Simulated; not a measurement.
# Gd (Fm-3m): magnetic orders compared, part 2 of 3

Aim: at the geometry relaxed with parallel moments, start Gd (Fm-3m) in several magnetic orders and compare their energies.

DFT PBE+U (U_eff = 6 eV on Gd 4f), scalar-relativistic, plane waves, PAW. Earlier steps stand in the parts before.

### 4 Ferromagnetic, larger cell

Input file input.yaml:

```yaml
crystal:
  lattice:
    - [-2.5910840032, -2.5910840032, 5.1821680064]
    - [-5.1821680064, -2.5910840032, 2.5910840032]
    - [-2.5910840032, -5.1821680064, 2.5910840032]
  atoms:
    - { symbol: Gd, position: [0.0, 0.0, 0.0], spin: 7.0 }
    - { symbol: Gd, position: [0.5, 0.5, 0.5], spin: 7.0 }
basis:
  ecutwfc: 300
  ecutrho_ratio: 4
kpoints:
  mp_grid: { grid: [4, 4, 4] }
hamiltonian:
  xc: pbe
  hubbard: { sites: [{ species: Gd, l: f, u_eff: 6.0 }] }
scf:
  occupations: { method: gaussian, width: 0.05 }
output:
  forces: true
  stress: true
  eigenvalues: true
  populations: true
  hubbard: { sites: [{ species: Gd, l: f }] }
magnetization:
  spin_polarized: true
```

Launch:

```
> dft run input.yaml --threads 1 --pin off --max-ram 2560MiB --backend cpu --events-out ev --progress --plain --runs-dir out
```

Output:

```text
Warning: basis.ecutwfc = 300 eV is below the records' recommended 420 eV, and the density's cutoff is lower with it unless basis.ecutrho_ratio is high enough to keep the records' density cutoff: compare with a run at a higher cutoff
Warning: basis.ecutrho_ratio = 4 (ecutrho = 1200 eV) is below the records' recommended 1680 eV
Warning: RAYON_NUM_THREADS=1 ignored (pool sized by the plan → 1); use --threads N
basis.fft_grid_basis auto: the FFT boxes are laid along the combinations [[1, 0, -1], [0, 1, -1], [0, 0, 1]] of the cell's own vectors, 3.664, 3.664 and 6.347 Å long. The dense box has 24×24×36 points. Along the cell's own vectors, as sized, it would have 36×36×36, 2.25 times as many. Of the 24 symmetry operations that the crystal satisfies within crystal.symmetry.tolerance (time reversal apart; of a slab, those that keep its plane) the dense box along the cell's own vectors carries 24, and the one as laid loses 16 of those. basis.fft_grid_basis: typed keeps the cell's own vectors: state it where this run's energies or levels are differenced outside the engine with another run's, or held beside a run that keeps those vectors.
Gd: projections on atomic orbitals take those of the free atom [Kr 4d10] 4f7 5s2 5p6 5d1 6s2, of charge +0.00 (hamiltonian.pseudopotentials.projection_atoms); the dataset's partial waves leave at most 2.5e-4 of an orbital's norm unspanned inside its sphere
Engine: dft, x86_64-unknown-linux-gnu
Pseudopotentials: kind: paw
Pseudopotential: Gd, paw, valence charge 18, recommended cutoff 420 eV (normal), Gd.paw
Functional definition: PBE
  parameter kappa = 0.804
  parameter beta = 0.06672455060314922
  exchange = pbe_x(kappa = kappa, mu = beta*pi^2/3)
  correlation = pbe_c(beta = beta)
Crystal: 2 atoms, lattice volume = 69.583 Å³
Basis set: ecut = 300 eV, 821 PW (Γ), FFT grids on a1−a3, a2−a3, a3, exchange–correlation on 48×48×72 points (8 copies of the dense FFT grid, shifted against one another)
Bands: 30, of which v1, the nominal top of the filled ones, is band 18 counted from 1 (17 counted from 0)
Symmetry: 24 space group operations
Space group: Fm-3m (ITA 225), of the structure as read, at distance tolerance 4.1e-5 Å
Magnetic group: BNS 225.116 (UNI 1618), of the structure as read, at distance tolerance 4.1e-5 Å
k-points: 13 of 64
Non-local potential: Gd, projectors of the file, l = 0: 3, l = 1: 2, l = 2: 2, l = 3: 3
PAW form: soft (Blöchl's): semilocal exchange-correlation on the pseudo side does not see the compensation charge
PAW one-centre angular grid: Gd, 590 points (default); XC on 64 Gauss nodes
Initial density: superposition of atomic densities (chi_scale 0.1, normalization cell)
Starting moments: Σ|m| = 14 μB on 2 of 2 sites
Initial wavefunctions: pseudopotential atomic-orbital guess
Functional: x = pbe(κ = 0.804, μ = 0.2195149727645171), c = pbe(β = 0.06672455060314922)
SCF iter   1: F=—  HF=-18661.427790 eV  |F-HF|=—  |Δ(HF+E_count)|=         —  Δρ=5.15e-2 (↑1.21e-2 ↓5.15e-2)  dr2=1.18e0  dr2_m=6.10e-1  M=14.738 μB ∫|m|=14.738 μB  β_m=0.30  ethr=3.10e-3  ⟨swp⟩=4.3  Hψ=2641  notcnv=0
Mixer restart at iter 1: flushing history
preconditioner: auto → Kerker (q_TF=auto, 2.445 Å⁻¹)  [metal: Δε(μ)=0.028 eV  Ē_g=13.641 eV  σ=0.050 eV  W_gap=0.30  n_scr=22 (ndim 8)  ℏωp=25.2 eV  f_vac=0.000  D(μ)=10.39/eV (n_scr^D=140)]
spin=Collinear: Kerker preconditioning applied to the charge; magnetization (m = ρ↑ − ρ↓) channel mixes plain (no charge-response kernel on spin).
SCF iter   2: F=—  HF=-18662.192148 eV  |F-HF|=—  |Δ(HF+E_count)|=   7.64e-1  Δρ=4.15e-2 (↑1.42e-2 ↓4.15e-2)  dr2=6.38e-1  dr2_m=4.67e-1  M=15.031 μB ∫|m|=15.031 μB  β_m=0.54  ethr=3.10e-3  ⟨swp⟩=2.1  Hψ=1500  notcnv=0  defer=32
SCF iter   3: F=—  HF=-18663.666731 eV  |F-HF|=—  |Δ(HF+E_count)|=    1.47e0  Δρ=8.26e-3 (↑4.53e-3 ↓8.26e-3)  dr2=1.10e-1  dr2_m=7.86e-3  M=15.668 μB ∫|m|=15.668 μB  β_m=0.58  ethr=1.77e-3  ⟨swp⟩=3.1  Hψ=1710  notcnv=0  defer=31
SCF iter   4: F=—  HF=-18663.630428 eV  |F-HF|=—  |Δ(HF+E_count)|=   3.63e-2  Δρ=3.34e-3 (↑2.38e-3 ↓3.34e-3)  dr2=6.87e-3  dr2_m=3.78e-3  M=15.718 μB ∫|m|=15.718 μB  β_m=0.79  ethr=3.06e-4  ⟨swp⟩=3.3  Hψ=1873  notcnv=0  defer=27
SCF iter   5: F=—  HF=-18663.648861 eV  |F-HF|=—  |Δ(HF+E_count)|=   1.84e-2  Δρ=2.55e-3 (↑1.26e-3 ↓2.55e-3)  dr2=5.03e-3  dr2_m=1.76e-3  M=15.718 μB ∫|m|=15.718 μB  β_m=0.75  ethr=1.91e-5  ⟨swp⟩=2.0  Hψ=1485  notcnv=0  defer=27
SCF iter   6: F=—  HF=-18663.652533 eV  |F-HF|=—  |Δ(HF+E_count)|=   3.67e-3  Δρ=7.92e-4 (↑3.98e-4 ↓7.92e-4)  dr2=4.36e-4  dr2_m=1.82e-4  M=15.719 μB ∫|m|=15.719 μB  β_m=0.88  ethr=1.40e-5  ⟨swp⟩=2.3  Hψ=1494  notcnv=0  defer=27
SCF iter   7: F=—  HF=-18663.653315 eV  |F-HF|=—  |Δ(HF+E_count)|=   7.82e-4  Δρ=8.57e-5 (↑4.49e-5 ↓8.57e-5)  dr2=8.89e-6  dr2_m=1.37e-6  M=15.719 μB ∫|m|=15.719 μB  β_m=0.94  ethr=1.21e-6  ⟨swp⟩=2.1  Hψ=1253  notcnv=0  defer=26
SCF iter   8: F=—  HF=-18663.653324 eV  |F-HF|=—  |Δ(HF+E_count)|=   9.05e-6  Δρ=1.94e-5 (↑6.86e-6 ↓1.94e-5)  dr2=3.96e-7  dr2_m=5.37e-8  M=15.719 μB ∫|m|=15.719 μB  β_m=0.97  ethr=2.47e-8  ⟨swp⟩=2.4  Hψ=1034  notcnv=0  defer=26
SCF iter   9: F=—  HF=-18663.653325 eV  |F-HF|=—  |Δ(HF+E_count)|=   6.06e-7  Δρ=3.59e-6 (↑1.24e-6 ↓3.59e-6)  dr2=1.49e-8  dr2_m=2.02e-9  M=15.719 μB ∫|m|=15.719 μB  β_m=0.98  ethr=1.10e-9  ⟨swp⟩=2.1  Hψ=1227  notcnv=0  defer=26
SCF iter  10: F=-18663.653325 eV  HF=-18663.653325 eV  |F-HF|=7.20e-10  |Δ(HF+E_count)|=   2.92e-8  Δρ=9.00e-7 (↑4.35e-7 ↓9.00e-7)  dr2=1.15e-9  dr2_m=1.44e-10  M=15.719 μB ∫|m|=15.719 μB  ethr=4.13e-11  ⟨swp⟩=5.3  Hψ=2556  notcnv=0
SCF 1 converged in 10 iterations: F = -18663.653325 eV  dr2 = 1.15e-9
SCF converged after 10 iterations
Magnetization: 15.7187 μB (25.8594 up, 10.1406 down)
Absolute magnetization: 15.7187 μB (∫|ρ↑−ρ↓|, with the PAW one-centre terms)
Spin contamination: 0.0117 ħ² per cell (⟨S²⟩ above its minimum at these occupations)
Per-site moments (μB) at R_I (Å): [(7.543152089312416, 1.5115427821615324), (7.543152089312416, 1.5115427821615324)]
Free energy (F): -18663.653325 eV
Harris-Foulkes:  -18663.653325 eV  (|F-HF|=7.20e-10)
Internal energy: -18663.651026 eV  (E = F + TS)
E sigma→0 (E₀):  -18663.652175 eV
Entropy (-TS):   -0.002299 eV (-1.150 meV/atom)
Fermi energy:    11.731950 eV
--- Per-component energies (eV) ---
  E_band       = -147.733756
  E_kinetic    = 806.801117
  E_local      = -4341.253077  (includes V_loc(G=0)·N_el)
  E_nonlocal   = 580.601984
  E_hartree    = 1787.502444
  E_xc         = -466.906630
  E_vxc        = -506.164794  (∫ρ·V_xc dr)
  E_hubbard    = 0.044296  (on-site DFT+U / exact-exchange correction)
  E_vhub       = -41.916960  (the Hubbard potential's part of the band-sum identity)
  E_paw        = -12902.708168  (= ΣΔE_a)
  E_vpaw       = -220.805969  (= ΣTr[D̂ρ^β])
  E_aug_tail   = 0.000000  (compensation charges beyond the density's cutoff)
  E_ewald      = -4127.732993
  E_smearing   = -0.002299  (= −TS)
  E_closure    = -0.000000  (closes the sum)
  Σ components = -18663.653325   (vs F -18663.653325, Δ=0.00e0)
--- Forces (eV/Å), atoms counted from 1 ---
  atom   1  Gd    -0.00000000    -0.00000000     0.00000000
  atom   2  Gd    -0.00000000     0.00000000     0.00000000
  max |Σ_I F_I| component: 8.78e-29 eV/Å
--- Stress (GPa, compression-positive) ---
       -0.646380      -0.154848       0.154848
       -0.154848      -0.646380       0.154848
        0.154848       0.154848      -0.646380
  P = ⅓ Tr σ = -0.6464 GPa (-6.464 kbar)
--- Band table (eV; the first three rows and the last of 26) ---
  k-point 0 ↑: bands = ["-34.1193", "-34.0711", "-11.7173", "-11.2210", "-11.2210", "-11.1432", "-11.1432", "-11.1422", "2.9261", "2.9445", "2.9572", "2.9572", "2.9699", "2.9703", "2.9703", "3.0169", "3.0365", "3.0365", "3.0561", "3.0561", "3.0585", "3.0608", "6.5147", "9.0414", "12.1832", "12.6216", "12.6216", "12.7309", "12.7312", "12.7312"]
  k-point 1 ↑: bands = ["-34.0962", "-34.0624", "-11.6044", "-11.4307", "-11.3835", "-11.2619", "-11.2070", "-11.1971", "2.9470", "2.9519", "2.9705", "2.9726", "2.9741", "2.9908", "2.9990", "3.0039", "3.0232", "3.0254", "3.0288", "3.0343", "3.0495", "3.0576", "7.8330", "10.2076", "11.0792", "11.6459", "11.8501", "13.0424", "13.3441", "13.7637"]
  k-point 2 ↑: bands = ["-34.0633", "-34.0633", "-11.6221", "-11.6221", "-11.3719", "-11.3719", "-11.2870", "-11.2870", "2.9629", "2.9629", "2.9652", "2.9652", "2.9711", "2.9711", "3.0174", "3.0174", "3.0238", "3.0238", "3.0256", "3.0256", "3.0282", "3.0282", "9.9065", "9.9065", "10.8752", "10.8752", "12.0092", "12.0092", "13.9957", "13.9957"]
  k-point 12 ↓: bands = ["-30.8034", "-30.8034", "-8.9963", "-8.9963", "-8.6574", "-8.6574", "-8.6574", "-8.6574", "8.9253", "8.9253", "12.8478", "12.8478", "14.0378", "14.0378", "14.0378", "14.0378", "14.1919", "14.1919", "14.2534", "14.2534", "14.2534", "14.2534", "14.4440", "14.4440", "14.4745", "14.4745", "14.5850", "14.5850", "14.5850", "14.5850"]
Occupation matrices written to <dir>
--- Löwdin populations: 2 sites ---
  site symbol       q [e]    m [muB]
     0     Gd     17.9457     7.8276
     1     Gd     17.9457     7.8276
  spilling = 0.003016 (of n_electrons = 36.000000)
--- Occupation matrices: 2 shells (run DFT+U table (all-electron-ortho-atomic); ε = 3.42e-5) ---
  Gd0 f_4F: site group Oh (m-3m); on the run's cell D3d (-3m)
  Gd0 f_4F up     Tr n = 6.9968  λ = 0.999 0.999 0.999 1.000 1.000 1.000 1.000  [3× z(x2-y2) 0.33 (T2u 1.00) T2u(1.00)/Eu(0.67) | 3× z3 0.33 (T1u 1.00) T1u(1.00)/Eu(0.67) | xyz 0.99 (A2u 0.99) A2u(0.99)/A2u(1.00)]
  Gd0 f_4F dn     Tr n = 0.0042  λ = 0.000 0.000 0.001 0.001 0.001 0.001 0.001  [xyz 0.97 (A2u 0.97) A2u(0.97)/A2u(1.00) | 3× z(x2-y2) 0.33 (T2u 1.00) T2u(1.00)/Eu(0.67) | z3 0.32 (T1u 0.97) T1u(0.97)/A2u(1.00) | 2× z3 0.33 (T1u 1.00) T1u(1.00)/Eu(1.00)]
  Gd1 f_4F: site group Oh (m-3m); on the run's cell D3d (-3m)
  Gd1 f_4F up     Tr n = 6.9968  λ = 0.999 0.999 0.999 1.000 1.000 1.000 1.000  [3× z(x2-y2) 0.33 (T2u 1.00) T2u(1.00)/Eu(0.67) | 3× z3 0.33 (T1u 1.00) T1u(1.00)/Eu(0.67) | xyz 0.99 (A2u 0.99) A2u(0.99)/A2u(1.00)]
  Gd1 f_4F dn     Tr n = 0.0042  λ = 0.000 0.000 0.001 0.001 0.001 0.001 0.001  [xyz 0.97 (A2u 0.97) A2u(0.97)/A2u(1.00) | 3× z(x2-y2) 0.33 (T2u 1.00) T2u(1.00)/Eu(0.67) | z3 0.32 (T1u 0.97) T1u(0.97)/A2u(1.00) | 2× z3 0.33 (T1u 1.00) T1u(1.00)/Eu(1.00)]
  Tr n, λ and their labels are of the run-group-symmetrised matrices; stabiliser: 24 of 48 elements of G0×{1,Θ} (closed), max defect 3.8e-15 at τ = 7.3e-6
```

Wall time 3 s (1 thread of Intel Xeon Platinum 8488C (Sapphire Rapids), shared host); peak memory 0.47 GiB.

Result: volume 34.792 Å³/atom, pressure -0.65 GPa, metallic, moments in the atoms' spheres Gd 7.54 μB.

### 5 Antiferromagnetic, propagation vector (1/2, 1/2, -1/2)

input.yaml, as its differences from that of step 4:

```diff
@@ -7,3 +7,3 @@
     - { symbol: Gd, position: [0.0, 0.0, 0.0], spin: 7.0 }
-    - { symbol: Gd, position: [0.5, 0.5, 0.5], spin: 7.0 }
+    - { symbol: Gd, position: [0.5, 0.5, 0.5], spin: -7.0 }
 basis:
```

Launch:

```
> dft run input.yaml --threads 1 --pin off --max-ram 2560MiB --backend cpu --events-out ev --progress --plain --runs-dir out
```

Output:

```text
Warning: basis.ecutwfc = 300 eV is below the records' recommended 420 eV, and the density's cutoff is lower with it unless basis.ecutrho_ratio is high enough to keep the records' density cutoff: compare with a run at a higher cutoff
Warning: basis.ecutrho_ratio = 4 (ecutrho = 1200 eV) is below the records' recommended 1680 eV
Warning: RAYON_NUM_THREADS=1 ignored (pool sized by the plan → 1); use --threads N
basis.fft_grid_basis auto: the FFT boxes are laid along the combinations [[1, 0, -1], [0, 1, -1], [0, 0, 1]] of the cell's own vectors, 3.664, 3.664 and 6.347 Å long. The dense box has 24×24×36 points. Along the cell's own vectors, as sized, it would have 36×36×36, 2.25 times as many. Of the 12 symmetry operations that the crystal satisfies within crystal.symmetry.tolerance (time reversal apart; of a slab, those that keep its plane) the dense box along the cell's own vectors carries 12, and the one as laid loses 8 of those. basis.fft_grid_basis: typed keeps the cell's own vectors: state it where this run's energies or levels are differenced outside the engine with another run's, or held beside a run that keeps those vectors.
Gd: projections on atomic orbitals take those of the free atom [Kr 4d10] 4f7 5s2 5p6 5d1 6s2, of charge +0.00 (hamiltonian.pseudopotentials.projection_atoms); the dataset's partial waves leave at most 2.5e-4 of an orbital's norm unspanned inside its sphere
Engine: dft, x86_64-unknown-linux-gnu
Pseudopotentials: kind: paw
Pseudopotential: Gd, paw, valence charge 18, recommended cutoff 420 eV (normal), Gd.paw
Functional definition: PBE
  parameter kappa = 0.804
  parameter beta = 0.06672455060314922
  exchange = pbe_x(kappa = kappa, mu = beta*pi^2/3)
  correlation = pbe_c(beta = beta)
Crystal: 2 atoms, lattice volume = 69.583 Å³
Basis set: ecut = 300 eV, 821 PW (Γ), FFT grids on a1−a3, a2−a3, a3, exchange–correlation on 48×48×72 points (8 copies of the dense FFT grid, shifted against one another)
Bands: 30, of which v1, the nominal top of the filled ones, is band 18 counted from 1 (17 counted from 0)
Symmetry: 12 space group operations
Space group: R-3m (ITA 166), of the structure as read, at distance tolerance 4.1e-5 Å
Magnetic group: BNS 166.102 (UNI 1332), of the structure as read, at distance tolerance 4.1e-5 Å
k-points: 13 of 64
Non-local potential: Gd, projectors of the file, l = 0: 3, l = 1: 2, l = 2: 2, l = 3: 3
PAW form: soft (Blöchl's): semilocal exchange-correlation on the pseudo side does not see the compensation charge
PAW one-centre angular grid: Gd, 590 points (default); XC on 64 Gauss nodes
Initial density: superposition of atomic densities (chi_scale 0.1, normalization cell)
Starting moments: Σ|m| = 14 μB on 2 of 2 sites
Starting magnetic order: antiferromagnet; a translation exchanges its spin sublattices: spin-degenerate at every k-point
Initial wavefunctions: pseudopotential atomic-orbital guess
Functional: x = pbe(κ = 0.804, μ = 0.2195149727645171), c = pbe(β = 0.06672455060314922)
SCF iter   1: F=—  HF=-18661.496533 eV  |F-HF|=—  |Δ(HF+E_count)|=         —  Δρ=3.76e-2 (↑3.76e-2 ↓3.76e-2)  dr2=1.18e0  dr2_m=6.19e-1  M=0.000 μB ∫|m|=14.630 μB  β_m=0.30  ethr=3.10e-3  ⟨swp⟩=3.8  Hψ=1352  notcnv=0
Mixer restart at iter 1: flushing history
preconditioner: auto → Resta (q_TF=auto, 2.445 Å⁻¹)  ε∞=4.3  [insulator: Δε(μ)=0.071 eV  Ē_g=13.825 eV  σ=0.050 eV  W_gap=0.63  n_scr=22 (ndim 8)  ℏωp=25.2 eV  f_vac=0.000  D(μ)=5.50/eV (n_scr^D=60)  ε∞_Penn≈4.3]
spin=Collinear: Resta preconditioning applied to the charge; magnetization (m = ρ↑ − ρ↓) channel mixes plain (no charge-response kernel on spin).
SCF iter   2: F=—  HF=-18662.265318 eV  |F-HF|=—  |Δ(HF+E_count)|=   7.69e-1  Δρ=2.97e-2 (↑2.97e-2 ↓2.97e-2)  dr2=5.06e-1  dr2_m=4.47e-1  M=0.000 μB ∫|m|=14.739 μB  β_m=0.65  ethr=3.10e-3  ⟨swp⟩=2.1  Hψ=687  notcnv=0  defer=92
preconditioner: auto → Kerker (q_TF=auto, 2.445 Å⁻¹)  [metal: Δε(μ)=0.027 eV  Ē_g=13.851 eV  σ=0.050 eV  W_gap=0.28  n_scr=22 (ndim 8)  ℏωp=25.2 eV  f_vac=0.000  D(μ)=5.55/eV (n_scr^D=60)]
spin=Collinear: Kerker preconditioning applied to the charge; magnetization (m = ρ↑ − ρ↓) channel mixes plain (no charge-response kernel on spin).
SCF iter   3: F=—  HF=-18663.633142 eV  |F-HF|=—  |Δ(HF+E_count)|=    1.37e0  Δρ=4.86e-3 (↑4.86e-3 ↓4.86e-3)  dr2=5.62e-2  dr2_m=1.65e-3  M=0.000 μB ∫|m|=15.010 μB  β_m=0.61  ethr=1.40e-3  ⟨swp⟩=3.1  Hψ=814  notcnv=0  defer=89
SCF iter   4: F=—  HF=-18663.624750 eV  |F-HF|=—  |Δ(HF+E_count)|=   8.39e-3  Δρ=1.55e-3 (↑1.55e-3 ↓1.55e-3)  dr2=1.32e-3  dr2_m=1.02e-3  M=0.000 μB ∫|m|=15.084 μB  β_m=0.80  ethr=1.56e-4  ⟨swp⟩=3.2  Hψ=858  notcnv=0  defer=91
SCF iter   5: F=—  HF=-18663.629292 eV  |F-HF|=—  |Δ(HF+E_count)|=   4.54e-3  Δρ=1.03e-3 (↑1.03e-3 ↓1.03e-3)  dr2=7.56e-4  dr2_m=5.37e-4  M=0.000 μB ∫|m|=15.150 μB  β_m=0.90  ethr=3.67e-6  ⟨swp⟩=2.0  Hψ=659  notcnv=0  defer=91
SCF iter   6: F=—  HF=-18663.632413 eV  |F-HF|=—  |Δ(HF+E_count)|=   3.12e-3  Δρ=5.82e-4 (↑5.82e-4 ↓5.82e-4)  dr2=9.72e-5  dr2_m=1.99e-4  M=0.000 μB ∫|m|=15.235 μB  β_m=0.95  ethr=2.10e-6  ⟨swp⟩=2.1  Hψ=678  notcnv=0  defer=91
SCF iter   7: F=—  HF=-18663.634161 eV  |F-HF|=—  |Δ(HF+E_count)|=   1.75e-3  Δρ=4.51e-4 (↑4.51e-4 ↓4.51e-4)  dr2=6.00e-5  dr2_m=1.21e-4  M=0.000 μB ∫|m|=15.303 μB  β_m=0.98  ethr=2.70e-7  ⟨swp⟩=2.9  Hψ=658  notcnv=0  defer=91
SCF iter   8: F=—  HF=-18663.634648 eV  |F-HF|=—  |Δ(HF+E_count)|=   4.87e-4  Δρ=5.41e-4 (↑5.41e-4 ↓5.41e-4)  dr2=5.84e-5  dr2_m=1.74e-4  M=0.000 μB ∫|m|=15.448 μB  β_m=0.99  ethr=1.67e-7  ⟨swp⟩=3.8  Hψ=899  notcnv=0  defer=91
SCF iter   9: F=—  HF=-18663.635555 eV  |F-HF|=—  |Δ(HF+E_count)|=   9.08e-4  Δρ=1.56e-4 (↑1.56e-4 ↓1.56e-4)  dr2=6.04e-6  dr2_m=1.43e-5  M=0.000 μB ∫|m|=15.413 μB  β_m=0.99  ethr=1.62e-7  ⟨swp⟩=2.9  Hψ=677  notcnv=0  defer=91
SCF iter  10: F=—  HF=-18663.635640 eV  |F-HF|=—  |Δ(HF+E_count)|=   8.48e-5  Δρ=3.97e-5 (↑3.97e-5 ↓3.97e-5)  dr2=4.21e-7  dr2_m=9.21e-7  M=0.000 μB ∫|m|=15.401 μB  β_m=1.00  ethr=1.68e-8  ⟨swp⟩=2.9  Hψ=658  notcnv=0  defer=91
SCF iter  11: F=—  HF=-18663.635646 eV  |F-HF|=—  |Δ(HF+E_count)|=   5.70e-6  Δρ=4.85e-6 (↑4.85e-6 ↓4.85e-6)  dr2=9.51e-9  dr2_m=1.29e-8  M=0.000 μB ∫|m|=15.398 μB  β_m=1.00  ethr=1.17e-9  ⟨swp⟩=3.0  Hψ=660  notcnv=0  defer=91
SCF iter  12: F=-18663.635646 eV  HF=-18663.635646 eV  |F-HF|=8.59e-10  |Δ(HF+E_count)|=   7.45e-8  Δρ=9.71e-7 (↑9.71e-7 ↓9.71e-7)  dr2=5.28e-10  dr2_m=4.89e-10  M=0.000 μB ∫|m|=15.397 μB  ethr=2.64e-11  ⟨swp⟩=8.2  Hψ=1986  notcnv=0
SCF 1 converged in 12 iterations: F = -18663.635646 eV  dr2 = 5.28e-10
SCF converged after 12 iterations
Magnetization: 0.0000 μB (18.0000 up, 18.0000 down)
Absolute magnetization: 15.3973 μB (∫|ρ↑−ρ↓|, with the PAW one-centre terms)
Spin contamination: 7.5038 ħ² per cell (⟨S²⟩ above its minimum at these occupations)
Per-site moments (μB) at R_I (Å): [(7.467807063776686, 1.5115427821615324), (-7.467807063776686, 1.5115427821615324)]
Free energy (F): -18663.635646 eV
Harris-Foulkes:  -18663.635646 eV  (|F-HF|=8.59e-10)
Internal energy: -18663.631771 eV  (E = F + TS)
E sigma→0 (E₀):  -18663.633709 eV
Entropy (-TS):   -0.003875 eV (-1.937 meV/atom)
Fermi energy:    11.585801 eV
--- Per-component energies (eV) ---
  E_band       = -147.160587
  E_kinetic    = 806.676268
  E_local      = -4341.885662  (includes V_loc(G=0)·N_el)
  E_nonlocal   = 580.789960
  E_hartree    = 1787.962387
  E_xc         = -466.788385
  E_vxc        = -506.003160  (∫ρ·V_xc dr)
  E_hubbard    = 0.065223  (on-site DFT+U / exact-exchange correction)
  E_vhub       = -41.894445  (the Hubbard potential's part of the band-sum identity)
  E_paw        = -12902.718570  (= ΣΔE_a)
  E_vpaw       = -220.769881  (= ΣTr[D̂ρ^β])
  E_aug_tail   = 0.000000  (compensation charges beyond the density's cutoff)
  E_ewald      = -4127.732993
  E_smearing   = -0.003875  (= −TS)
  E_closure    = -0.000000  (closes the sum)
  Σ components = -18663.635646   (vs F -18663.635646, Δ=0.00e0)
--- Forces (eV/Å), atoms counted from 1 ---
  atom   1  Gd     0.00000000    -0.00000000    -0.00000000
  atom   2  Gd    -0.00000000    -0.00000000     0.00000000
  max |Σ_I F_I| component: 9.89e-29 eV/Å
--- Stress (GPa, compression-positive) ---
       -1.119047       0.781871      -0.781871
        0.781871      -1.119047      -0.781871
       -0.781871      -0.781871      -1.119047
  P = ⅓ Tr σ = -1.1190 GPa (-11.190 kbar)
--- Band table (eV; the first three rows and the last of 26) ---
  k-point 0 ↑: bands = ["-34.0702", "-30.8015", "-11.4372", "-11.1652", "-11.1652", "-8.9715", "-8.6426", "-8.6426", "2.9705", "3.0068", "3.0106", "3.0106", "3.0413", "3.0413", "3.0822", "6.9341", "9.6350", "12.6468", "12.7922", "12.7922", "13.3873", "13.5971", "13.5971", "14.1948", "14.2766", "14.3215", "14.3215", "14.3809", "14.3809", "14.4908"]
[... 3 lines left out ...]
Occupation matrices written to <dir>
--- Löwdin populations: 2 sites ---
  site symbol       q [e]    m [muB]
     0     Gd     17.9565     7.7431
     1     Gd     17.9565    -7.7431
  spilling = 0.002419 (of n_electrons = 36.000000)
--- Occupation matrices: 2 shells (run DFT+U table (all-electron-ortho-atomic); ε = 4.24e-4) ---
  Gd0 f_4F: site group Oh (m-3m); on the run's cell D3d (-3m)
  Gd0 f_4F up     Tr n = 6.9966  λ = 0.999 0.999 0.999 0.999 1.000 1.000 1.000  [7× z3 0.14 (T1u 0.43) T1u(0.43)/Eu(0.57)]
  Gd0 f_4F dn     Tr n = 0.0075  λ = 0.000 0.000 0.000 0.001 0.001 0.001 0.003  [6× z(x2-y2) 0.17 (T2u 0.50) T2u(0.50)/Eu(0.67) | xyz 0.71 (A2u 0.71) A2u(0.71)/A2u(1.00)]
  Gd1 f_4F: site group Oh (m-3m); on the run's cell D3d (-3m)
  Gd1 f_4F up     Tr n = 0.0075  λ = 0.000 0.000 0.000 0.001 0.001 0.001 0.003  [6× z(x2-y2) 0.17 (T2u 0.50) T2u(0.50)/Eu(0.67) | xyz 0.71 (A2u 0.71) A2u(0.71)/A2u(1.00)]
  Gd1 f_4F dn     Tr n = 6.9966  λ = 0.999 0.999 0.999 0.999 1.000 1.000 1.000  [7× z3 0.14 (T1u 0.43) T1u(0.43)/Eu(0.57)]
  Tr n, λ and their labels are of the run-group-symmetrised matrices; stabiliser: 24 of 48 elements of G0×{1,Θ} (closed), max defect 4.4e-15 at τ = 9.0e-5
```

Run time: 3 s. Hardware: 1 thread of Intel Xeon Platinum 8488C (Sapphire Rapids), shared host; peak memory 0.48 GiB.

In short: volume 34.792 Å³/atom, pressure -1.12 GPa, a metal on this mesh, moments in the atoms' spheres Gd 7.47, -7.47 μB.

In this order, neighbours among magnetic atoms: 6 of 12 parallel, 0 of 6 parallel (shell by shell, nearest first).

(Part 2 of 3 ends here.)
